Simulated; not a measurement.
# InSnTe2 (R-3m): notebook

Runs on InSnTe2. Level: PBEsol. Tasks: band structure, phonons.

Program: an electronic-structure code. These are calculated values, not measurements. Logs are shortened: lines on timing, memory, paths and dates and some standing lists are left out, and cuts for length are marked.

## 1. The crystal as given

The structure is trigonal, space group R-3m (No. 166). The conventional cell has a = 4.465 Å, b = 4.465 Å, c = 21.685 Å, α = 90.00°, β = 90.00°, γ = 120.00°. Te (site symmetry 3m) has 3 In at 3.14 Å and 3 Sn at 3.16 Å as nearest neighbours. Sn (site symmetry -3m) has 6 Te at 3.16 Å as nearest neighbours. In (site symmetry -3m) has 6 Te at 3.14 Å as nearest neighbours.

The cell comes from a database or a generator and needn't be the stable form of this composition.

## 2. Band structure, PBEsol, spin-orbit coupling, no magnetisation

input.yaml reads:

```yaml
crystal:
  lattice:
    - [2.2324307581, 1.2888944991, 7.2283403841]
    - [-2.2324307581, 1.2888944991, 7.2283403841]
    - [0.0, -2.5777889983, 7.2283403841]
  atoms:
    - { symbol: Te, position: [0.25087721, 0.25087721, 0.25087721] }
    - { symbol: Te, position: [0.74912279, 0.74912279, 0.74912279] }
    - { symbol: Sn, position: [0.5, 0.5, 0.5] }
    - { symbol: In, position: [0.0, 0.0, 0.0] }
hamiltonian:
  xc: pbesol
  pseudopotentials: { kind: paw_fr }
magnetization:
  noncollinear: true
  spin_orbit: true
kpoints:
  mp_grid: { grid: [7, 7, 7] }
  band_path:
    path:
      - [[0.0, 0.0, 0.0], [0.5, 0.0, 0.0], [0.5, 0.1878632709, -0.1878632709]]
      - [[0.8121367291, 0.5, 0.1878632709], [0.5, 0.5, 0.5], [0.0, 0.0, 0.0], [0.3439316354, 0.0, -0.3439316354]]
      - [[0.6560683646, 0.3439316354, 0.0], [0.5, 0.5, 0.0], [0.6560683646, 0.6560683646, 0.1878632709], [0.5, 0.5, 0.5]]
      - [[0.5, 0.0, 0.0], [0.8121367291, 0.3439316354, 0.3439316354]]
    npoints: 14
scf:
  occupations: { method: fermi_dirac, width: 0.05 }
  n_extra_bands: 10
output:
  forces: true
  stress: true
  eigenvalues: true
  fatbands: false
  write_density: true
  write_potential: true
  elf: true
  volumetric_format: npy
```

Potentials or basis: built-in PAW.

On the command line:

```sh
$ dft run input.yaml --threads 2 --pin off --max-ram 5632MiB --backend cpu --events-out ev --progress --plain --runs-dir out
```

The log of the run:

```text
Warning: RAYON_NUM_THREADS=2 ignored (pool sized by the plan → 2); use --threads N
basis.fft_grid_basis auto: the FFT boxes are laid along the combinations [[1, -1, 0], [0, 1, 0], [0, -1, 1]] of the cell's own vectors, 4.465, 7.674 and 4.465 Å long. The dense box has 30×54×30 points. Along the cell's own vectors, as sized, it would have 54×54×54, 3.24 times as many. Of the 12 symmetry operations that the crystal satisfies within crystal.symmetry.tolerance (time reversal apart; of a slab, those that keep its plane) the dense box along the cell's own vectors carries 12, and the one as laid loses 8 of those. basis.fft_grid_basis: typed keeps the cell's own vectors: state it where this run's energies or levels are differenced outside the engine with another run's, or held beside a run that keeps those vectors. Those combinations have planes normal to reciprocal vector 3, as the cell's own vectors have. Each planar average written beside output.write_density, output.write_potential has a row for each plane of the box: 30. The volumetric files lie along those combinations, not along the cell's own vectors: a cube or XSF file states them, and fields.json those of NumPy files.
scf.n_extra_bands = 10 over 59 filled bands (N_el = 59.0): the run solves 69 bands
Engine: dft, x86_64-unknown-linux-gnu
Pseudopotentials: kind: paw_fr
Pseudopotential: Te, paw_fr, valence charge 16, recommended cutoff 420 eV (normal), Te.paw#standard-fr
Pseudopotential: Sn, paw_fr, valence charge 14, recommended cutoff 420 eV (normal), Sn.paw#standard-fr
Pseudopotential: In, paw_fr, valence charge 13, recommended cutoff 420 eV (normal), In.paw#standard-fr
Functional definition: PBEsol
  exchange = pbesol_x
  correlation = pbesol_c
non-collinear run that drives no moment, with spin-orbit: no starting moment large enough to seed its density (crystal.atoms[].spin), no starting occupations that ask for one, no magnetisation constraint and no magnetic field, so the semilocal B_xc is pinned to zero
Crystal: 4 atoms, lattice volume = 124.792 Å³
Basis set: ecut = 420 eV, 2461 PW (Γ), FFT grids on a1−a2, a2, −a2+a3, exchange–correlation on 60×108×60 points (8 copies of the dense FFT grid, shifted against one another)
Bands: 69, of which v1, the nominal top of the filled ones, is band 59 counted from 1 (58 counted from 0)
Symmetry: 12 space group operations + 12 with time reversal
Magnetic group: BNS 166.98 (UNI 1328), of the structure as read, at distance tolerance 5.0e-5 Å
k-points: 44 of 343
Projection manifold: j_resolved (fully-relativistic pseudo-atomic orbitals)
Non-local potential: Te, projectors of the file, l = 0: 2, l = 1: 4, l = 2: 4, l = 3: 4
Non-local potential: Sn, projectors of the file, l = 0: 2, l = 1: 4, l = 2: 4, l = 3: 4
Non-local potential: In, projectors of the file, l = 0: 2, l = 1: 4, l = 2: 4, l = 3: 4
PAW form: soft (Blöchl's): semilocal exchange-correlation on the pseudo side does not see the compensation charge
PAW frozen core: Te, regenerated for the run's functional, and the local potential with it (the file was generated under x = pbe(κ = 0.804, μ = 0.2195149727645171), c = pbe(β = 0.06672455060314922))
PAW frozen core: Sn, regenerated for the run's functional, and the local potential with it (the file was generated under x = pbe(κ = 0.804, μ = 0.2195149727645171), c = pbe(β = 0.06672455060314922))
PAW frozen core: In, regenerated for the run's functional, and the local potential with it (the file was generated under x = pbe(κ = 0.804, μ = 0.2195149727645171), c = pbe(β = 0.06672455060314922))
PAW one-centre angular grid: Te, 590 points (default); XC on 64 Gauss nodes
PAW one-centre angular grid: Sn, 590 points (default); XC on 64 Gauss nodes
PAW one-centre angular grid: In, 590 points (default); XC on 64 Gauss nodes
Initial density: superposition of atomic densities (chi_scale 0.1, normalization cell, long waves kept (reshape's long-wave potential 0.05 eV rms))
Initial wavefunctions: pseudopotential atomic-orbital guess
Functional: x = pbesol(κ = 0.804, μ = 0.12345679012345678), c = pbesol(β = 0.046)
SCF iter   1: F=—  HF=-25288.682529 eV  |F-HF|=—  |Δ(HF+E_count)|=         —  Δρ=1.48e-2  dr2=6.45e-1  dr2_m=0.00e0 (ungated)  ethr=3.10e-3  |M|=0.00e0 ∫|m|=0.00e0 μB  |m|>n=0.0e0 m-floor=0.0e0 τ_xc=0.0e0  β_m=0.30  ⟨swp⟩=8.4  Hψ=14697  notcnv=0  defer=28
preconditioner: auto → Kerker (q_TF=auto, 2.408 Å⁻¹)  [metal: Δε(μ)=0.023 eV  Ē_g=11.089 eV  σ=0.050 eV  W_gap=0.12  n_scr=28 (ndim 8)  ℏωp=17.9 eV  f_vac=0.000  D(μ)=2.50/eV (n_scr^D=16)]
spin=Noncollinear: Kerker preconditioning applied to the charge; magnetization (m_x, m_y, m_z) channels mix plain (no charge-response kernel on spin).
SCF iter   2: F=—  HF=-25288.629221 eV  |F-HF|=—  |Δ(HF+E_count)|=   5.33e-2  Δρ=1.12e-2  dr2=4.19e-1  dr2_m=0.00e0 (ungated)  ethr=1.09e-3  |M|=0.00e0 ∫|m|=0.00e0 μB  |m|>n=0.0e0 m-floor=0.0e0 τ_xc=0.0e0  β_m=0.65  ⟨swp⟩=1.2  Hψ=3532  notcnv=0  defer=86
SCF iter   3: F=—  HF=-25288.549116 eV  |F-HF|=—  |Δ(HF+E_count)|=   8.01e-2  Δρ=1.67e-3  dr2=1.75e-2  dr2_m=0.00e0 (ungated)  ethr=7.11e-4  |M|=0.00e0 ∫|m|=0.00e0 μB  |m|>n=0.0e0 m-floor=0.0e0 τ_xc=0.0e0  β_m=0.74  ⟨swp⟩=3.0  Hψ=3807  notcnv=0  defer=113
SCF iter   4: F=—  HF=-25288.547071 eV  |F-HF|=—  |Δ(HF+E_count)|=   2.04e-3  Δρ=8.41e-4  dr2=1.83e-3  dr2_m=0.00e0 (ungated)  ethr=2.96e-5  |M|=0.00e0 ∫|m|=0.00e0 μB  |m|>n=0.0e0 m-floor=0.0e0 τ_xc=0.0e0  β_m=0.75  ⟨swp⟩=3.0  Hψ=5644  notcnv=0  defer=140
SCF iter   5: F=—  HF=-25288.546919 eV  |F-HF|=—  |Δ(HF+E_count)|=   1.52e-4  Δρ=4.20e-4  dr2=6.16e-4  dr2_m=0.00e0 (ungated)  ethr=3.10e-6  |M|=0.00e0 ∫|m|=0.00e0 μB  |m|>n=0.0e0 m-floor=0.0e0 τ_xc=0.0e0  β_m=0.88  ⟨swp⟩=2.2  Hψ=5168  notcnv=0  defer=140
SCF iter   6: F=—  HF=-25288.546913 eV  |F-HF|=—  |Δ(HF+E_count)|=   5.90e-6  Δρ=1.27e-4  dr2=3.65e-5  dr2_m=0.00e0 (ungated)  ethr=1.04e-6  |M|=0.00e0 ∫|m|=0.00e0 μB  |m|>n=0.0e0 m-floor=0.0e0 τ_xc=0.0e0  β_m=0.94  ⟨swp⟩=2.0  Hψ=3526  notcnv=0  defer=140
SCF iter   7: F=—  HF=-25288.546929 eV  |F-HF|=—  |Δ(HF+E_count)|=   1.59e-5  Δρ=3.27e-5  dr2=2.41e-6  dr2_m=0.00e0 (ungated)  ethr=6.19e-8  |M|=0.00e0 ∫|m|=0.00e0 μB  |m|>n=0.0e0 m-floor=0.0e0 τ_xc=0.0e0  β_m=0.97  ⟨swp⟩=2.0  Hψ=4674  notcnv=0  defer=140
SCF iter   8: F=—  HF=-25288.546930 eV  |F-HF|=—  |Δ(HF+E_count)|=   4.37e-7  Δρ=1.41e-5  dr2=4.55e-7  dr2_m=0.00e0 (ungated)  ethr=4.09e-9  |M|=0.00e0 ∫|m|=0.00e0 μB  |m|>n=0.0e0 m-floor=0.0e0 τ_xc=0.0e0  β_m=0.98  ⟨swp⟩=2.0  Hψ=4620  notcnv=0  defer=140
SCF iter   9: F=-25288.546930 eV  HF=-25288.546930 eV  |F-HF|=1.49e-8  |Δ(HF+E_count)|=   1.07e-7  Δρ=4.53e-6  dr2=4.94e-8  dr2_m=0.00e0 (ungated)  ethr=1.69e-10  |M|=0.00e0 ∫|m|=0.00e0 μB  |m|>n=0.0e0 m-floor=0.0e0 τ_xc=0.0e0  ⟨swp⟩=16.8  Hψ=25522  notcnv=0
SCF 1 converged in 9 iterations: F = -25288.546930 eV  dr2 = 4.94e-8
NSCF: frozen V_eff on 130 k-points
SCF converged after 9 iterations
Magnetization: |M| = 0.0000 μB,  M = (+0.0000, +0.0000, +0.0000) μB
Absolute magnetization: 0.0000 μB (∫|m|)
  site 0: m = (+0.0000, +0.0000, +0.0000) μB, |m| = 0.0000 μB  (R = 1.29 Å)
  site 1: m = (+0.0000, +0.0000, +0.0000) μB, |m| = 0.0000 μB  (R = 1.29 Å)
  site 2: m = (+0.0000, +0.0000, +0.0000) μB, |m| = 0.0000 μB  (R = 1.30 Å)
  site 3: m = (+0.0000, +0.0000, +0.0000) μB, |m| = 0.0000 μB  (R = 1.29 Å)
Free energy (F): -25288.546930 eV
Harris-Foulkes:  -25288.546930 eV  (|F-HF|=1.49e-8)
Internal energy: -25288.528083 eV  (E = F + TS)
E sigma→0 (E₀):  -25288.537506 eV
Entropy (-TS):   -0.018847 eV (-4.712 meV/atom)
Fermi energy:    8.867455 eV
--- Per-component energies (eV) ---
  E_band       = -659.061114
  E_kinetic    = 789.120526
  E_local      = -4571.476157  (includes V_loc(G=0)·N_el)
  E_nonlocal   = -277.383240
  E_hartree    = 2608.769178
  E_xc         = -840.767892
  E_vxc        = -405.868116  (∫ρ·V_xc dr)
  E_paw        = -17324.047017  (= ΣΔE_a)
  E_vpaw       = -1410.998702  (= ΣTr[D̂ρ^β])
  E_aug_tail   = -0.000328  (compensation charges beyond the density's cutoff)
  E_ewald      = -5674.027171
  E_core_change = 1.284018  (= ΣΔE_core)
  E_smearing   = -0.018847  (= −TS)
  E_closure    = 0.000000  (closes the sum)
  Σ components = -25288.546930   (vs F -25288.546930, Δ=0.00e0)
--- Forces (eV/Å), atoms counted from 1 ---
  atom   1  Te     0.00000000     0.00000000    -0.02620104
  atom   2  Te     0.00000000    -0.00000000     0.02620104
  atom   3  Sn     0.00000000     0.00000000     0.00000000
  atom   4  In     0.00000000     0.00000000     0.00000000
  max |Σ_I F_I| component: 1.68e-29 eV/Å
--- Stress (GPa, compression-positive) ---
       -1.356451       0.000000       0.000000
        0.000000      -1.356451       0.000000
        0.000000       0.000000      -1.648253
  P = ⅓ Tr σ = -1.4537 GPa (-14.537 kbar)
--- Band table (eV; the first three rows and the last of 44) ---
  k-point 0: bands = ["-28.6095", "-28.6095", "-28.6093", "-28.6093", "-28.6048", "-28.6048", "-28.6042", "-28.6042", "-27.1425", "-27.1425", "-27.1425", "-27.1425", "-27.1392", "-27.1392", "-27.1384", "-27.1384", "-27.1359", "-27.1359", "-27.1352", "-27.1352", "-13.1245", "-13.1245", "-13.1237", "-13.1237", "-12.0874", "-12.0874", "-12.0841", "-12.0841", "-12.0791", "-12.0791", "-5.9507", "-5.9507", "-5.9461", "-5.9461", "-5.1079", "-5.1079", "-5.0932", "-5.0932", "-5.0772", "-5.0772", "-3.3580", "-3.3580", "-2.1853", "-2.1853", "1.5773", "1.5773", "5.6022", "5.6022", "6.7360", "6.7360", "7.2700", "7.2700", "7.5752", "7.5752", "7.6264", "7.6264", "7.8526", "7.8526", "9.5419", "9.5419", "10.0903", "10.0903", "10.1862", "10.1862", "10.3613", "10.3613", "12.9638", "12.9638", "13.6716"]
  k-point 1: bands = ["-28.6094", "-28.6094", "-28.6092", "-28.6092", "-28.6048", "-28.6048", "-28.6043", "-28.6043", "-27.1424", "-27.1424", "-27.1424", "-27.1424", "-27.1392", "-27.1392", "-27.1385", "-27.1385", "-27.1358", "-27.1358", "-27.1352", "-27.1352", "-13.1243", "-13.1243", "-13.1238", "-13.1238", "-12.0873", "-12.0873", "-12.0847", "-12.0847", "-12.0785", "-12.0785", "-5.9526", "-5.9526", "-5.9472", "-5.9472", "-5.1121", "-5.1121", "-5.0972", "-5.0972", "-5.0754", "-5.0754", "-3.2093", "-3.2093", "-2.0962", "-2.0962", "1.7343", "1.7343", "4.6915", "4.6915", "6.2291", "6.2291", "6.8197", "6.8197", "7.2327", "7.2327", "7.4766", "7.4766", "8.3495", "8.3495", "8.7910", "8.7910", "10.5195", "10.5195", "10.8352", "10.8352", "11.6048", "11.6048", "12.6687", "12.6687", "12.9909"]
  k-point 2: bands = ["-28.6092", "-28.6092", "-28.6091", "-28.6091", "-28.6047", "-28.6047", "-28.6043", "-28.6043", "-27.1422", "-27.1422", "-27.1422", "-27.1422", "-27.1391", "-27.1391", "-27.1386", "-27.1386", "-27.1356", "-27.1356", "-27.1352", "-27.1352", "-13.1247", "-13.1247", "-13.1231", "-13.1231", "-12.0884", "-12.0884", "-12.0847", "-12.0847", "-12.0769", "-12.0769", "-5.9607", "-5.9607", "-5.9462", "-5.9462", "-5.1292", "-5.1292", "-5.0980", "-5.0980", "-5.0706", "-5.0706", "-2.7925", "-2.7925", "-1.9134", "-1.9134", "1.9738", "1.9738", "3.7083", "3.7083", "4.8013", "4.8013", "6.5037", "6.5037", "6.7199", "6.7199", "7.1081", "7.1081", "7.7783", "7.7783", "8.7474", "8.7474", "10.9187", "10.9187", "11.4898", "11.4898", "12.0677", "12.0677", "12.6395", "12.6395", "13.0770"]
  k-point 43: bands = ["-28.6093", "-28.6093", "-28.6093", "-28.6093", "-28.6045", "-28.6045", "-28.6045", "-28.6045", "-27.1424", "-27.1424", "-27.1424", "-27.1424", "-27.1389", "-27.1389", "-27.1388", "-27.1388", "-27.1356", "-27.1356", "-27.1355", "-27.1355", "-13.1243", "-13.1243", "-13.1238", "-13.1238", "-12.0873", "-12.0873", "-12.0846", "-12.0846", "-12.0785", "-12.0785", "-5.9527", "-5.9527", "-5.9472", "-5.9472", "-5.1126", "-5.1126", "-5.0974", "-5.0974", "-5.0753", "-5.0753", "-2.8285", "-2.8285", "-2.6629", "-2.6629", "2.5564", "2.5564", "3.9298", "3.9298", "6.2119", "6.2119", "6.5265", "6.5265", "7.0750", "7.0750", "7.7560", "7.7560", "8.5136", "8.5136", "9.6707", "9.6707", "10.2926", "10.2926", "10.6909", "10.6909", "10.8625", "10.8625", "12.5718", "12.5718", "12.9556"]
```

Run time: 1.8 min. Hardware: 2 threads of AMD EPYC 7R13 (Zen 3), shared host; peak memory 1.6 GiB.

Results:

- Free energy: -25288.5469 eV
- Pressure: -1.5 GPa
- Largest force: 0.026 eV/Å
- Band gap on the k mesh: none (metal or under the smearing width)

Forces on the atoms (eV/Å):
```
Te   0.000  0.000 -0.026
Te   0.000  0.000  0.026
Sn   0.000  0.000  0.000
In   0.000  0.000  0.000
```

Levels at the corners of the path, in eV from the Fermi level:
| point | band 54 | band 55 | band 56 | band 57 | band 58 | band 59 | band 60 | band 61 | band 62 | band 63 |
| --- | --- | --- | --- | --- | --- | --- | --- | --- | --- | --- |
| Γ | -1.29 | -1.24 | -1.24 | -1.01 | -1.01 | 0.67 | 0.67 | 1.22 | 1.22 | 1.32 |
| L | -2.58 | -2.36 | -2.36 | -1.60 | -1.60 | -1.31 | -1.31 | 2.96 | 2.96 | 3.41 |
| B1 | -2.71 | -2.58 | -2.58 | -1.09 | -1.09 | -0.68 | -0.68 | 2.53 | 2.53 | 2.70 |
| B | -2.71 | -2.58 | -2.58 | -1.09 | -1.09 | -0.68 | -0.68 | 2.53 | 2.53 | 2.70 |
| Z | -1.27 | -1.14 | -1.14 | -0.18 | -0.18 | 0.15 | 0.15 | 1.75 | 1.75 | 2.26 |
| Γ | -1.29 | -1.24 | -1.24 | -1.01 | -1.01 | 0.67 | 0.67 | 1.22 | 1.22 | 1.32 |
| X | -3.13 | -2.34 | -2.34 | -1.36 | -1.36 | -0.01 | -0.01 | 1.67 | 1.67 | 3.19 |
| Q | -3.13 | -2.34 | -2.34 | -1.36 | -1.36 | -0.01 | -0.01 | 1.67 | 1.67 | 3.19 |
| F | -2.88 | -1.56 | -1.56 | -0.97 | -0.97 | 0.76 | 0.76 | 1.33 | 1.33 | 1.37 |
| P1 | -2.74 | -2.01 | -2.01 | -1.39 | -1.39 | 0.24 | 0.24 | 1.39 | 1.39 | 1.76 |
| Z | -1.27 | -1.14 | -1.14 | -0.18 | -0.18 | 0.15 | 0.15 | 1.75 | 1.75 | 2.26 |
| L | -2.58 | -2.36 | -2.36 | -1.60 | -1.60 | -1.31 | -1.31 | 2.96 | 2.96 | 3.41 |
| P | -2.74 | -2.01 | -2.01 | -1.39 | -1.39 | 0.24 | 0.24 | 1.39 | 1.39 | 1.76 |

Caveat: the PAW data sets come from PBE, with cores solved anew for the run's functional, which leaves a small shift of forces and pressure.

(Continued in part 2 of 2.)
